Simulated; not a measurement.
# Co: a relaxation, part 2 of 2

The task: find the equilibrium cell of Co.

DFT PBE, scalar-relativistic, plane waves, PAW. The steps go on from the part before.

## (4) Changed: xc lda, ecutwfc left out

Input file input.yaml:

```yaml
crystal:
  lattice:
    - [0.0, 3.256082703, 3.256082703]
    - [3.256082703, 0.0, 3.256082703]
    - [3.256082703, 3.256082703, 0.0]
  atoms:
    - { symbol: Co, position: [0.25, 0.25, 0.25], spin: 1.98 }
    - { symbol: Co, position: [0.0, 0.0, 0.0], spin: 1.98 }
    - { symbol: Co, position: [0.625, 0.625, 0.125], spin: 1.93 }
    - { symbol: Co, position: [0.625, 0.125, 0.625], spin: 1.93 }
    - { symbol: Co, position: [0.125, 0.625, 0.625], spin: 1.93 }
    - { symbol: Co, position: [0.625, 0.625, 0.625], spin: 1.93 }
kpoints:
  mp_grid: { grid: [10, 10, 10] }
hamiltonian:
  xc: lda
scf:
  occupations: { method: gaussian, width: 0.1 }
output:
  forces: true
  eigenvalues: true
  stress: true
magnetization:
  spin_polarized: true
```

On the command line:

```
dft run input.yaml --threads 2 --pin off --max-ram 5120MiB --backend cpu --events-out ev --progress --plain --runs-dir out
```

Log:

```text
Warning: RAYON_NUM_THREADS=2 ignored (pool sized by the plan → 2); use --threads N
Engine: dft, aarch64-unknown-linux-gnu
Pseudopotentials: kind: paw
Pseudopotential: Co, paw, valence charge 17, recommended cutoff 420 eV (normal), Co.paw
Functional definition: SPW92
  exchange = slater_x
  correlation = pw_c
Crystal: 6 atoms, lattice volume = 69.042 Å³
Basis set: ecut = 420 eV, 1363 PW (Γ)
Bands: 69, of which v1, the nominal top of the filled ones, is band 51 counted from 1 (50 counted from 0)
Symmetry: 48 space group operations
Space group: Fd-3m (ITA 227), of the structure as read, at distance tolerance 4.1e-5 Å
Magnetic group: BNS 227.128 (UNI 1630), of the structure as read, at distance tolerance 4.1e-5 Å
k-points: 47 of 1000
Non-local potential: Co, projectors of the file, l = 0: 3, l = 1: 2, l = 2: 3, l = 3: 1
PAW form: soft (Blöchl's): semilocal exchange-correlation on the pseudo side does not see the compensation charge
PAW frozen core: Co, regenerated for the run's functional, and the local potential with it (the file was generated under x = pbe(κ = 0.804, μ = 0.2195149727645171), c = pbe(β = 0.06672455060314922))
PAW one-centre angular grid: Co, 590 points (default); XC on 64 Gauss nodes
Initial density: superposition of atomic densities (chi_scale 0.1, normalization cell)
Starting moments: Σ|m| = 11.68 μB on 6 of 6 sites
Initial wavefunctions: pseudopotential atomic-orbital guess
Functional: x = slater, c = lda
SCF iter   1: F=—  HF=-30372.932652 eV  |F-HF|=—  |Δ(HF+E_count)|=         —  Δρ=9.95e-2 (↑4.17e-2 ↓9.95e-2)  dr2=7.34e0  dr2_m=7.55e-1  M=11.135 μB ∫|m|=11.434 μB  β_m=0.30  ethr=3.10e-3  ⟨swp⟩=5.4  Hψ=21028  notcnv=0  defer=82
Mixer restart at iter 1: flushing history
preconditioner: auto → Kerker (q_TF=auto, 2.912 Å⁻¹)  [metal: Δε(μ)=0.001 eV  Ē_g=8.474 eV  σ=0.100 eV  W_gap=0.00  n_scr=26 (ndim 8)  ℏωp=32.8 eV  f_vac=0.000  D(μ)=6.70/eV (n_scr^D=64)]
spin=Collinear: Kerker preconditioning applied to the charge; magnetization (m = ρ↑ − ρ↓) channel mixes plain (no charge-response kernel on spin).
SCF iter   2: F=—  HF=-30370.769568 eV  |F-HF|=—  |Δ(HF+E_count)|=    2.16e0  Δρ=4.34e-2 (↑1.63e-2 ↓4.34e-2)  dr2=1.06e0  dr2_m=4.66e-1  M=11.054 μB ∫|m|=11.451 μB  β_m=0.37  ethr=3.10e-3  ⟨swp⟩=2.2  Hψ=10600  notcnv=0  defer=707
SCF iter   3: F=—  HF=-30372.706985 eV  |F-HF|=—  |Δ(HF+E_count)|=    1.94e0  Δρ=1.80e-2 (↑1.80e-2 ↓1.47e-2)  dr2=4.90e-1  dr2_m=1.03e-1  M=10.828 μB ∫|m|=11.319 μB  β_m=0.58  ethr=1.04e-3  ⟨swp⟩=2.0  Hψ=7436  notcnv=0  defer=709
SCF iter   4: F=—  HF=-30374.404840 eV  |F-HF|=—  |Δ(HF+E_count)|=    1.70e0  Δρ=1.49e-2 (↑1.33e-2 ↓1.49e-2)  dr2=4.83e-1  dr2_m=7.05e-3  M=10.483 μB ∫|m|=11.072 μB  β_m=0.79  ethr=4.80e-4  ⟨swp⟩=2.0  Hψ=9594  notcnv=0  defer=736
SCF iter   5: F=—  HF=-30374.756341 eV  |F-HF|=—  |Δ(HF+E_count)|=   3.52e-1  Δρ=1.90e-2 (↑8.51e-3 ↓1.90e-2)  dr2=2.65e-1  dr2_m=3.03e-2  M=10.346 μB ∫|m|=10.964 μB  β_m=0.63  ethr=4.73e-4  ⟨swp⟩=2.0  Hψ=9832  notcnv=0  defer=733
SCF iter   6: F=—  HF=-30374.755933 eV  |F-HF|=—  |Δ(HF+E_count)|=   4.08e-4  Δρ=5.62e-3 (↑3.51e-3 ↓5.62e-3)  dr2=1.54e-2  dr2_m=1.03e-2  M=10.343 μB ∫|m|=10.963 μB  β_m=0.81  ethr=2.60e-4  ⟨swp⟩=2.0  Hψ=9519  notcnv=0  defer=757
SCF iter   7: F=—  HF=-30374.770871 eV  |F-HF|=—  |Δ(HF+E_count)|=   1.49e-2  Δρ=3.50e-3 (↑9.73e-4 ↓3.50e-3)  dr2=6.92e-3  dr2_m=2.65e-3  M=10.296 μB ∫|m|=10.936 μB  β_m=0.74  ethr=1.51e-5  ⟨swp⟩=2.0  Hψ=11025  notcnv=0  defer=758
SCF iter   8: F=—  HF=-30374.769535 eV  |F-HF|=—  |Δ(HF+E_count)|=   1.34e-3  Δρ=1.71e-3 (↑7.14e-4 ↓1.71e-3)  dr2=1.39e-3  dr2_m=4.21e-4  M=10.310 μB ∫|m|=10.947 μB  β_m=0.87  ethr=6.79e-6  ⟨swp⟩=1.9  Hψ=7955  notcnv=0  defer=758
SCF iter   9: F=—  HF=-30374.770154 eV  |F-HF|=—  |Δ(HF+E_count)|=   6.19e-4  Δρ=9.78e-4 (↑1.03e-4 ↓9.78e-4)  dr2=5.86e-4  dr2_m=1.44e-4  M=10.303 μB ∫|m|=10.940 μB  β_m=0.93  ethr=1.36e-6  ⟨swp⟩=2.1  Hψ=8956  notcnv=0  defer=758
SCF iter  10: F=—  HF=-30374.770139 eV  |F-HF|=—  |Δ(HF+E_count)|=   1.44e-5  Δρ=2.58e-4 (↑2.32e-4 ↓2.58e-4)  dr2=7.83e-5  dr2_m=5.85e-7  M=10.303 μB ∫|m|=10.940 μB  β_m=0.97  ethr=5.74e-7  ⟨swp⟩=1.8  Hψ=7363  notcnv=0  defer=758
SCF iter  11: F=—  HF=-30374.770144 eV  |F-HF|=—  |Δ(HF+E_count)|=   4.86e-6  Δρ=1.22e-4 (↑7.60e-5 ↓1.22e-4)  dr2=5.94e-6  dr2_m=3.83e-6  M=10.304 μB ∫|m|=10.940 μB  β_m=0.84  ethr=7.68e-8  ⟨swp⟩=2.0  Hψ=10930  notcnv=0  defer=758
SCF iter  12: F=—  HF=-30374.770144 eV  |F-HF|=—  |Δ(HF+E_count)|=   5.99e-7  Δρ=1.73e-5 (↑1.61e-5 ↓1.73e-5)  dr2=2.10e-7  dr2_m=1.19e-7  M=10.304 μB ∫|m|=10.940 μB  β_m=0.77  ethr=5.82e-9  ⟨swp⟩=2.3  Hψ=10960  notcnv=0  defer=758
SCF iter  13: F=—  HF=-30374.770144 eV  |F-HF|=—  |Δ(HF+E_count)|=   3.26e-9  Δρ=1.73e-5 (↑8.99e-6 ↓1.73e-5)  dr2=3.17e-7  dr2_m=1.24e-8  M=10.304 μB ∫|m|=10.940 μB  β_m=0.88  ethr=2.06e-10  ⟨swp⟩=2.0  Hψ=10909  notcnv=0  defer=758
SCF iter  14: F=—  HF=-30374.770144 eV  |F-HF|=—  |Δ(HF+E_count)|=   2.11e-8  Δρ=6.73e-6 (↑4.24e-6 ↓6.73e-6)  dr2=4.54e-8  dr2_m=1.51e-9  M=10.304 μB ∫|m|=10.940 μB  β_m=0.94  ethr=2.06e-10  ⟨swp⟩=1.7  Hψ=7134  notcnv=0  defer=758
SCF iter  15: F=-30374.770144 eV  HF=-30374.770144 eV  |F-HF|=9.59e-9  |Δ(HF+E_count)|=  7.64e-10  Δρ=3.67e-6 (↑1.25e-6 ↓3.67e-6)  dr2=1.15e-8  dr2_m=1.09e-9  M=10.304 μB ∫|m|=10.940 μB  ethr=4.45e-11  ⟨swp⟩=7.4  Hψ=27937  notcnv=0
SCF 1 converged in 15 iterations: F = -30374.770144 eV  dr2 = 1.15e-8
SCF converged after 15 iterations
Magnetization: 10.3040 μB (56.1520 up, 45.8480 down)
Absolute magnetization: 10.9419 μB (∫|ρ↑−ρ↓|, with the PAW one-centre terms)
Spin contamination: 0.1246 ħ² per cell (⟨S²⟩ above its minimum at these occupations)
Per-site moments (μB) at R_I (Å): [(1.8159280982355612, 1.1136679756349006), (1.8159280982355603, 1.1136679756349008), (1.7331217844060665, 0.9497392407506533), (1.733121784406066, 0.9497392407506533), (1.733121784406065, 0.9497392407506533), (1.7331217844060662, 0.9497392407506533)]
Free energy (F): -30374.770144 eV
Harris-Foulkes:  -30374.770144 eV  (|F-HF|=9.59e-9)
Internal energy: -30374.730426 eV  (E = F + TS)
E sigma→0 (E₀):  -30374.750285 eV
Entropy (-TS):   -0.039718 eV (-6.620 meV/atom)
Fermi energy:    17.259294 eV
--- Per-component energies (eV) ---
  E_band       = -1609.737162
  E_kinetic    = 2716.808594
  E_local      = -17868.335546  (includes V_loc(G=0)·N_el)
  E_nonlocal   = 2761.336796
  E_hartree    = 7469.671099
  E_xc         = -941.991447
  E_vxc        = -1222.850017  (∫ρ·V_xc dr)
  E_paw        = -8716.114064  (= ΣΔE_a)
  E_vpaw       = -2936.033924  (= ΣTr[D̂ρ^β])
  E_aug_tail   = 0.000218  (compensation charges beyond the density's cutoff)
  E_ewald      = -15798.615580
  E_core_change = 2.509504  (= ΣΔE_core)
  E_smearing   = -0.039718  (= −TS)
  E_closure    = 0.000000  (closes the sum)
  Σ components = -30374.770144   (vs F -30374.770144, Δ=0.00e0)
--- Forces (eV/Å), atoms counted from 1 ---
  atom   1  Co    -0.00000000    -0.00000000    -0.00000000
  atom   2  Co    -0.00000000    -0.00000000    -0.00000000
  atom   3  Co     0.00000000    -0.00000000     0.00000000
  atom   4  Co     0.00000000     0.00000000     0.00000000
  atom   5  Co     0.00000000    -0.00000000     0.00000000
  atom   6  Co     0.00000000    -0.00000000     0.00000000
  max |Σ_I F_I| component: 1.16e-18 eV/Å
--- Stress (GPa, compression-positive) ---
      -16.463370      -0.000000       0.000000
       -0.000000     -16.463370       0.000000
       -0.000000       0.000000     -16.463370
  P = ⅓ Tr σ = -16.4634 GPa (-164.634 kbar)
--- Band table (eV; the first three rows and the last of 94) ---
  k-point 0 ↑: bands = ["-78.3569", "-78.2576", "-78.2576", "-78.2576", "-78.0806", "-78.0748", "-42.3689", "-42.1073", "-42.1073", "-42.1073", "-42.0229", "-42.0229", "-41.8197", "-41.8197", "-41.8197", "-41.7564", "-41.7564", "-41.7564", "-41.7425", "-41.7425", "-41.7425", "-41.7012", "-41.7012", "-41.7012", "8.1965", "11.1025", "12.2405", "12.2405", "12.2405", "12.8896", "12.8896", "12.8896", "13.2967", "13.2967", "14.1277", "14.1277", "14.5863", "14.5863", "14.5863", "14.7682", "14.7682", "14.7682", "15.0079", "15.0079", "15.5012", "15.5012", "15.5012", "16.0133", "16.0133", "16.0133", "16.1851", "16.1851", "17.0596", "17.0596", "17.0596", "18.2304", "19.8659", "19.8659", "19.8659", "23.4588", "23.4588", "23.4588", "23.9345", "24.3936", "24.3936", "24.9595", "26.9396", "26.9396", "26.9396"]
  k-point 1 ↑: bands = ["-78.3550", "-78.2594", "-78.2576", "-78.2576", "-78.0805", "-78.0749", "-42.3595", "-42.1044", "-42.1030", "-42.1030", "-42.0213", "-42.0213", "-41.8243", "-41.8243", "-41.8197", "-41.7665", "-41.7577", "-41.7577", "-41.7416", "-41.7416", "-41.7405", "-41.7059", "-41.7021", "-41.7021", "8.3110", "11.1546", "12.2519", "12.2724", "12.2724", "12.8280", "12.9240", "12.9240", "13.3223", "13.3223", "14.1356", "14.1356", "14.5261", "14.5365", "14.5365", "14.7709", "14.7709", "14.7737", "15.0037", "15.0037", "15.4972", "15.5194", "15.5194", "15.8722", "16.0213", "16.0213", "16.1426", "16.1426", "16.9371", "16.9371", "17.0596", "18.1701", "19.2915", "19.9202", "19.9202", "23.1633", "23.1633", "23.6040", "24.3638", "24.5430", "24.5430", "25.1587", "27.4567", "27.4567", "27.5412"]
  k-point 2 ↑: bands = ["-78.3499", "-78.2645", "-78.2576", "-78.2576", "-78.0803", "-78.0751", "-42.3339", "-42.0944", "-42.0923", "-42.0923", "-42.0149", "-42.0149", "-41.8391", "-41.8391", "-41.8197", "-41.7974", "-41.7600", "-41.7600", "-41.7394", "-41.7394", "-41.7375", "-41.7149", "-41.7047", "-41.7047", "8.6478", "11.2896", "12.2822", "12.3597", "12.3597", "12.6686", "13.0220", "13.0220", "13.3967", "13.3967", "14.1360", "14.1360", "14.3312", "14.4192", "14.4192", "14.7839", "14.7839", "14.8065", "14.9841", "14.9841", "15.4717", "15.4868", "15.5744", "15.5744", "16.0019", "16.0019", "16.0616", "16.0616", "16.6545", "16.6545", "17.0595", "17.5528", "18.8667", "19.9514", "19.9514", "22.7020", "22.7020", "23.3939", "24.8414", "24.9599", "24.9599", "26.7872", "28.6657", "28.6657", "28.8692"]
  k-point 46 ↓: bands = ["-76.2630", "-76.2630", "-76.2111", "-76.2111", "-75.9708", "-75.9708", "-40.2286", "-40.2286", "-40.0328", "-40.0328", "-39.9668", "-39.9668", "-39.9482", "-39.9482", "-39.8592", "-39.8592", "-39.8224", "-39.8224", "-39.6970", "-39.6970", "-39.6829", "-39.6829", "-39.6713", "-39.6713", "12.0752", "12.0752", "12.6998", "12.6998", "14.3380", "14.3380", "14.3774", "14.3774", "14.6975", "14.6975", "15.0187", "15.0187", "15.4042", "15.4042", "15.6032", "15.6032", "15.9170", "15.9170", "16.7302", "16.7302", "17.0997", "17.0997", "17.2424", "17.2424", "17.5673", "17.5673", "17.7384", "17.7384", "17.8869", "17.8869", "18.1121", "18.1121", "18.5834", "18.5834", "22.3709", "22.3709", "25.2283", "25.2283", "29.5300", "29.5300", "30.1194", "30.1194", "30.3049", "30.3049", "31.0112"]
```

It took 27 s on 2 threads of Arm Neoverse V1, shared host; peak memory 0.63 GiB.

| run | ending | energy change | pressure (GPa) | gap (eV) | abs. moment (μB) | force (eV/Å) | cycles | time |
| --- | --- | --- | --- | --- | --- | --- | --- | --- |
| step 3 | converged | - | 0.0 | 0.00 | 11.42 | 0.00 | - | 2.6 min |
| variant | converged | not comparable | -16.5 | 0.00 | 10.94 | 0.00 | 15 | 27 s |

A change of functional puts the total energy on another scale; the pressure goes from 0.0 to -16.5 GPa and the absolute moment goes from 11.42 to 10.94 μB. At this fixed cell a lower pressure means that this functional prefers a smaller volume than the reference.

## (5) What came out

The summary covers parts 1 to 2. Changes of volume or cell count from the first structure of part 1.

| quantity | value |
| --- | --- |
| relaxed cell (conventional) | a = 6.512 Å, b = 6.512 Å, c = 6.512 Å, α = 90.00°, β = 90.00°, γ = 90.00° |
| space group (0.01 Å) | Fd-3m (No. 227) |
| volume | 11.51 Å³/atom |
| total moment | 10.45 μB/cell |
| gap on the mesh | none (metal) |
| step 4, run with xc lda, ecutwfc left out (against step 3) | converged; the pressure goes from 0.0 to -16.5 GPa; the absolute moment goes from 11.42 to 10.94 μB |

**Reading.** Relaxation raised the volume by 3.7 %.
